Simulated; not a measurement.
**C₂H₅GeN: single points with varied inputs**

Aim: run C₂H₅GeN under a spread of inputs, and see what each costs and gives.

The runs use an electronic-structure code, Gaussian basis; the settings change from run to run.

## (1) The relaxed structure

The structure was relaxed beforehand with PBE0-D4 in a triple-zeta def2 set.

SMILES `[CH3][GeH]1[CH]=[N]1`, 9 atoms, charge 0, spin multiplicity 1.

Atoms are counted from 1 here; the program's logs count them from 0.

Bond lengths: C1–Ge2 1.940 Å, C1–H5 1.090 Å, C1–H6 1.090 Å, C1–H7 1.090 Å, Ge2–C3 1.886 Å, Ge2–N4 1.978 Å, Ge2–H8 1.528 Å, C3–N4 1.250 Å, C3–H9 1.093 Å. Angles: Ge2–C1–H5 110.1°, Ge2–C1–H6 108.5°, Ge2–C1–H7 110.8°, H5–C1–H6 109.2°, H5–C1–H7 109.1°, H6–C1–H7 109.1°, C1–Ge2–C3 121.3°, C1–Ge2–N4 110.8°, C1–Ge2–H8 118.6°, C3–Ge2–N4 37.7°, C3–Ge2–H8 118.9°, N4–Ge2–H8 109.1°, Ge2–C3–N4 75.2°, Ge2–C3–H9 151.9°, N4–C3–H9 133.0°, Ge2–N4–C3 67.2°.

## (2) wB97X-V/6-31G*

Options: atoms shaken by 0.15 Å.

in.yaml reads:

```yaml
crystal:
  periodic: [false, false, false]
  atoms:
    - {symbol: C, position_ang: [-0.930467, 0.533268, -0.980393]}
    - {symbol: Ge, position_ang: [-0.207255, -0.596833, 0.069199]}
    - {symbol: C, position_ang: [1.006693, -0.735002, 1.727583]}
    - {symbol: N, position_ang: [1.904910, -0.009722, 0.606703]}
    - {symbol: H, position_ang: [-0.298184, 1.044039, -2.086341]}
    - {symbol: H, position_ang: [-0.350678, 1.671021, -0.434850]}
    - {symbol: H, position_ang: [-1.789376, 0.854808, -1.284658]}
    - {symbol: H, position_ang: [-0.201514, -2.130009, -0.817996]}
    - {symbol: H, position_ang: [1.168412, -0.422065, 2.898555]}
basis:
  gaussian: {orbitals: "6-31G*"}
hamiltonian: {xc: {name: wB97X-V}}
```

Launch:

```bash
> dft run in.yaml --threads 2 --pin off --events-out ev --progress --plain --max-ram 4352MiB
```

Log:

```text
Functional definition: wB97X-V
  name "wB97X-V"
  cite "Mardirossian & Head-Gordon, Phys. Chem. Chem. Phys. 16, 9904 (2014) doi:10.1039/C3CP54374A"
  cite "Becke, J. Chem. Phys. 107, 8554 (1997) doi:10.1063/1.475007"
  cite "Vydrov & Van Voorhis, J. Chem. Phys. 133, 244103 (2010) doi:10.1063/1.3521275"
  parameter omega = 0.3/bohr
  parameter cx = 0.167
  parameter cx1 = 0.603
  parameter cx2 = 1.194
  parameter css0 = 0.556
  parameter css1 = -0.257
  parameter cos0 = 1.219
  parameter cos1 = -1.850
  parameter b = 6.0
  parameter c = 0.01
  exchange = spin_sum(e_x_unif_sr(omega)*poly(b97_u_x, 1 - cx, cx1, cx2)) + cx*exact_x_sr(omega) + exact_x_lr(omega)
  correlation = spin_sum(e_c_pw_same_spin*poly(b97_u_same, css0, css1))
      + integral(e_c_pw_opposite_spin*poly(b97_u_opposite, cos0, cos1)) + vv10(b, c)
894 factors; integrals over basis functions are off by at most 7.6e-4 eV
226 factors; integrals over basis functions are off by at most 4.7e-6 eV
mean field evaluation 1: about -60134.3921 eV, gradient 5.0e1 eV
mean field evaluation 2: about -60123.1013 eV, gradient 8.3e1 eV
mean field evaluation 4: about -60140.2382 eV, gradient 3.7e0 eV
mean field evaluation 8: about -60140.3458 eV, gradient 3.0e-1 eV
mean field evaluation 16: about -60140.3468 eV, gradient 1.9e-3 eV
mean field -60140.34682145 eV, -2210.1169810972 hartree, gradient 3.6e-5 eV, S^2 0.000000; 0 other end points of the search recorded, 0 dependent functions left out
reference -60140.34681979 eV, -2210.1169810360 hartree; 28, 28 occupied and 62, 62 virtual orbitals, 894 factors
Total energy: -60140.34681979 eV, -2210.1169810360 hartree
```

Run time: 5.5 s. Hardware: 2 threads of Intel Xeon Platinum 8375C at 2.90GHz, shared host; peak memory 0.4 GiB.

## (3) RPA/def2-mTZVP

Set apart from the defaults: charge +1, multiplicity 2, restricted open-shell orbitals, coordinates scaled by 0.92.

in.yaml reads:

```yaml
crystal:
  periodic: [false, false, false]
  atoms:
    - {symbol: C, position_ang: [-0.691192, 0.696945, -0.922197]}
    - {symbol: Ge, position_ang: [-0.045937, -0.667214, 0.031236]}
    - {symbol: C, position_ang: [0.809478, -0.404151, 1.517591]}
    - {symbol: N, position_ang: [1.601480, -0.270728, 0.694101]}
    - {symbol: H, position_ang: [-0.259668, 0.718534, -1.827561]}
    - {symbol: H, position_ang: [-0.485050, 1.550050, -0.437522]}
    - {symbol: H, position_ang: [-1.684569, 0.614913, -1.033656]}
    - {symbol: H, position_ang: [-0.008689, -1.942530, -0.558177]}
    - {symbol: H, position_ang: [0.845659, -0.338506, 2.520454]}
basis:
  gaussian: {orbitals: def2-mTZVP}
total_charge: 1
magnetization: {spin_polarized: false, initial_magnetization: 1}
hamiltonian: {xc: {name: HF}}
correlation: {method: rpa}
```

Same command.

Log:

```text
Functional definition: HF
  name "HF"
  cite "Fock, Z. Phys. 61, 126 (1930) doi:10.1007/BF01340294"
  parent pbe
  exchange = exact_x
  correlation = 0
1024 factors; integrals over basis functions are off by at most 1.0e-3 eV
mean field evaluation 1: about -60079.1180 eV, gradient 5.0e1 eV
mean field evaluation 2: about -60079.1251 eV, gradient 5.0e1 eV
mean field evaluation 4: about -60084.6501 eV, gradient 7.7e0 eV
mean field evaluation 8: about -60084.8247 eV, gradient 6.4e-1 eV
mean field evaluation 16: about -60080.9021 eV, gradient 7.1e0 eV
mean field -60084.83456509 eV, -2208.0769433035 hartree, gradient 4.4e-6 eV, S^2 0.750000; 1 other end points of the search recorded, 0 dependent functions left out
mean field evaluation 32: about -60085.0394 eV, gradient 2.0e-4 eV
12 core orbitals not correlated: weight in the atoms' cores, before any rotation towards them, 1.000 or more for the frozen orbitals, at most 0.000 for the correlated occupied ones
reference -60084.83456509 eV, -2208.0769433035 hartree; 16, 15 occupied and 80, 81 virtual orbitals, 1024 factors
Total energy: -60103.23565201 eV, -2208.7531707749 hartree
```

Run time: 4.3 s. Hardware: 2 threads of Intel Xeon Platinum 8375C at 2.90GHz, shared host; peak memory 0.4 GiB.

## (4) BHLYP/def2-mTZVPP

Options: multiplicity 3, restricted open-shell orbitals, a point charge of 0.50 e beside it, D4 dispersion.

in.yaml reads:

```yaml
crystal:
  periodic: [false, false, false]
  atoms:
    - {symbol: C, position_ang: [-0.751295, 0.757549, -1.002389]}
    - {symbol: Ge, position_ang: [-0.049931, -0.725232, 0.033952]}
    - {symbol: C, position_ang: [0.879868, -0.439294, 1.649555]}
    - {symbol: N, position_ang: [1.740739, -0.294269, 0.754458]}
    - {symbol: H, position_ang: [-0.282248, 0.781015, -1.986479]}
    - {symbol: H, position_ang: [-0.527229, 1.684837, -0.475567]}
    - {symbol: H, position_ang: [-1.831053, 0.668384, -1.123539]}
    - {symbol: H, position_ang: [-0.009445, -2.111446, -0.606715]}
    - {symbol: H, position_ang: [0.919194, -0.367942, 2.739624]}
basis:
  gaussian: {orbitals: def2-mTZVPP, point_charges: [{charge: 0.50, position_ang: [4.670, 0.407, 0.431]}]}
magnetization: {spin_polarized: false, initial_magnetization: 2}
hamiltonian: {xc: {name: BHLYP}, dispersion: d4}
```

Launched as before.

Log:

```text
Functional definition: BHLYP
  name "BHLYP"
  cite "Becke, J. Chem. Phys. 98, 1372 (1993) doi:10.1063/1.464304"
  cite "Becke, Phys. Rev. A 38, 3098 (1988) doi:10.1103/PhysRevA.38.3098"
  cite "Lee, Yang & Parr, Phys. Rev. B 37, 785 (1988) doi:10.1103/PhysRevB.37.785"
  parameter a = 0.5
  exchange = (1 - a)*b88_x + a*exact_x
  correlation = lyp_c
1151 factors; integrals over basis functions are off by at most 1.2e-3 eV
mean field evaluation 1: about -60148.1852 eV, gradient 5.9e1 eV
mean field evaluation 2: about -60148.2110 eV, gradient 5.9e1 eV
mean field evaluation 4: about -60155.5476 eV, gradient 2.2e1 eV
mean field evaluation 8: about -60157.0325 eV, gradient 8.8e-1 eV
mean field evaluation 16: about -60157.0378 eV, gradient 1.8e-2 eV
mean field evaluation 32: about -60157.0379 eV, gradient 1.7e-5 eV
mean field -60157.03789307 eV, -2210.7303666654 hartree, gradient 1.7e-5 eV, S^2 2.000000; 4 other end points of the search recorded, 0 dependent functions left out
reference -60157.03805447 eV, -2210.7303725968 hartree; 29, 27 occupied and 94, 96 virtual orbitals, 1151 factors
Total energy: -60157.24818604 eV, -2210.7380947897 hartree
```

Wall time 9.5 s (2 threads of Intel Xeon Platinum 8375C at 2.90GHz, shared host); peak memory 0.4 GiB.

## (5) PBE/cc-pVDZ

Set apart from the defaults: D3(BJ) with three-body dispersion, high accuracy.

Edit in.yaml of step 4 so:

```diff
@@ -13,4 +13,5 @@
 basis:
-  gaussian: {orbitals: def2-mTZVPP, point_charges: [{charge: 0.50, position_ang: [4.670, 0.407, 0.431]}]}
-magnetization: {spin_polarized: false, initial_magnetization: 2}
-hamiltonian: {xc: {name: BHLYP}, dispersion: d4}
+  gaussian: {orbitals: cc-pVDZ}
+hamiltonian: {xc: {name: PBE}, dispersion: d3bjatm}
+accuracy: high
+output: {forces: true}
```

The command is unchanged.

Log (excerpt; [...] marks lines left out):

```text
Functional definition: PBE
  name "PBE"
  cite "Perdew, Burke & Ernzerhof, Phys. Rev. Lett. 77, 3865 (1996) doi:10.1103/PhysRevLett.77.3865"
  parent pbe
[...]
2205 factors; integrals over basis functions are off by at most 4.5e-9 eV
[...]
mean field -60147.74101331 eV, -2210.3887126360 hartree, gradient 2.5e-8 eV, S^2 0.000000; 0 other end points of the search recorded, 0 dependent functions left out
[...]
reference -60147.74101671 eV, -2210.3887127608 hartree; 28, 28 occupied and 66, 66 virtual orbitals, 2205 factors
Total energy: -60147.90882388 eV, -2210.3948795607 hartree
Atom 0 at    -0.751295     0.757549    -1.002389 Å, force     0.129852    -0.161404     0.090697 eV/Å
Atom 1 at    -0.049931    -0.725232     0.033952 Å, force    -0.865389    -0.229885    -0.199413 eV/Å
Atom 2 at     0.879868    -0.439294     1.649555 Å, force    -0.816652    -0.150326     0.723835 eV/Å
Atom 3 at     1.740739    -0.294269     0.754458 Å, force     1.668938     0.325503    -0.818556 eV/Å
Atom 4 at    -0.282248     0.781015    -1.986479 Å, force     0.245726     0.019910    -0.520217 eV/Å
Atom 5 at    -0.527229     1.684837    -0.475567 Å, force     0.121032     0.479661     0.278929 eV/Å
Atom 6 at    -1.831053     0.668384    -1.123539 Å, force    -0.558809    -0.066714    -0.045840 eV/Å
Atom 7 at    -0.009445    -2.111446    -0.606715 Å, force     0.070451    -0.251875    -0.125727 eV/Å
Atom 8 at     0.919194    -0.367942     2.739624 Å, force     0.004851     0.035130     0.616293 eV/Å
Dipole moment:    -0.394274     0.073916     0.004040 e Å
```

It took 6 s on 2 threads of Intel Xeon Platinum 8375C at 2.90GHz, shared host; peak memory 0.4 GiB.

Largest force 1.887 eV/Å, dipole 1.93 D.

## (6) CAM-B3LYP/def2-SVPD

Options: density fitting with cc-pVTZ-jkfit.

Edit in.yaml of step 5 so:

```diff
@@ -13,5 +13,4 @@
 basis:
-  gaussian: {orbitals: cc-pVDZ}
-hamiltonian: {xc: {name: PBE}, dispersion: d3bjatm}
-accuracy: high
+  gaussian: {orbitals: def2-SVPD, fitting: {mean_field: cc-pVTZ-jkfit}}
+hamiltonian: {xc: {name: CAM-B3LYP}}
 output: {forces: true}
```

Same command.

Log (excerpt; [...] marks lines left out):

```text
Functional definition: CAM-B3LYP
  name "CAM-B3LYP"
  cite "Yanai, Tew & Handy, Chem. Phys. Lett. 393, 51 (2004) doi:10.1016/j.cplett.2004.06.011"
  cite "Iikura, Tsuneda, Yanai & Hirao, J. Chem. Phys. 115, 3540 (2001) doi:10.1063/1.1383587"
  cite "Becke, Phys. Rev. A 38, 3098 (1988) doi:10.1103/PhysRevA.38.3098"
  cite "Lee, Yang & Parr, Phys. Rev. B 37, 785 (1988) doi:10.1103/PhysRevB.37.785"
  cite "Vosko, Wilk & Nusair, Can. J. Phys. 58, 1200 (1980) doi:10.1139/p80-159"
[...]
  # Exact exchange under (alpha + beta erf(omega r))/r, Becke's under what is left of 1/r.
[...]
594 factors; integrals over basis functions are off by at most 1.8e-1 eV
594 factors; integrals over basis functions are off by at most 4.5e-5 eV
[...]
mean field -60153.27540263 eV, -2210.5920976922 hartree, gradient 5.1e-5 eV, S^2 0.000000; 0 other end points of the search recorded, 0 dependent functions left out
[...]
Total energy: -60153.27553330 eV, -2210.5921024944 hartree
Atom 0 at    -0.751295     0.757549    -1.002389 Å, force     0.077272    -0.256303     0.173382 eV/Å
Atom 1 at    -0.049931    -0.725232     0.033952 Å, force     0.127754    -0.030581    -0.084846 eV/Å
Atom 2 at     0.879868    -0.439294     1.649555 Å, force    -0.087999    -0.029104    -0.095450 eV/Å
Atom 3 at     1.740739    -0.294269     0.754458 Å, force    -0.007081    -0.014562    -0.089094 eV/Å
Atom 4 at    -0.282248     0.781015    -1.986479 Å, force     0.092968     0.018813    -0.212902 eV/Å
Atom 5 at    -0.527229     1.684837    -0.475567 Å, force     0.039573     0.216007     0.092180 eV/Å
Atom 6 at    -1.831053     0.668384    -1.123539 Å, force    -0.241636     0.006450    -0.042583 eV/Å
Atom 7 at    -0.009445    -2.111446    -0.606715 Å, force    -0.023907     0.073016     0.043810 eV/Å
Atom 8 at     0.919194    -0.367942     2.739624 Å, force     0.023057     0.016263     0.215503 eV/Å
Dipole moment:    -0.532641     0.028957    -0.020575 e Å
```

Run time: 2.8 s. Hardware: 2 threads of Intel Xeon Platinum 8375C at 2.90GHz, shared host; peak memory 0.4 GiB.

Largest force 0.319 eV/Å, dipole 2.56 D.

[end of part 1 of 2]
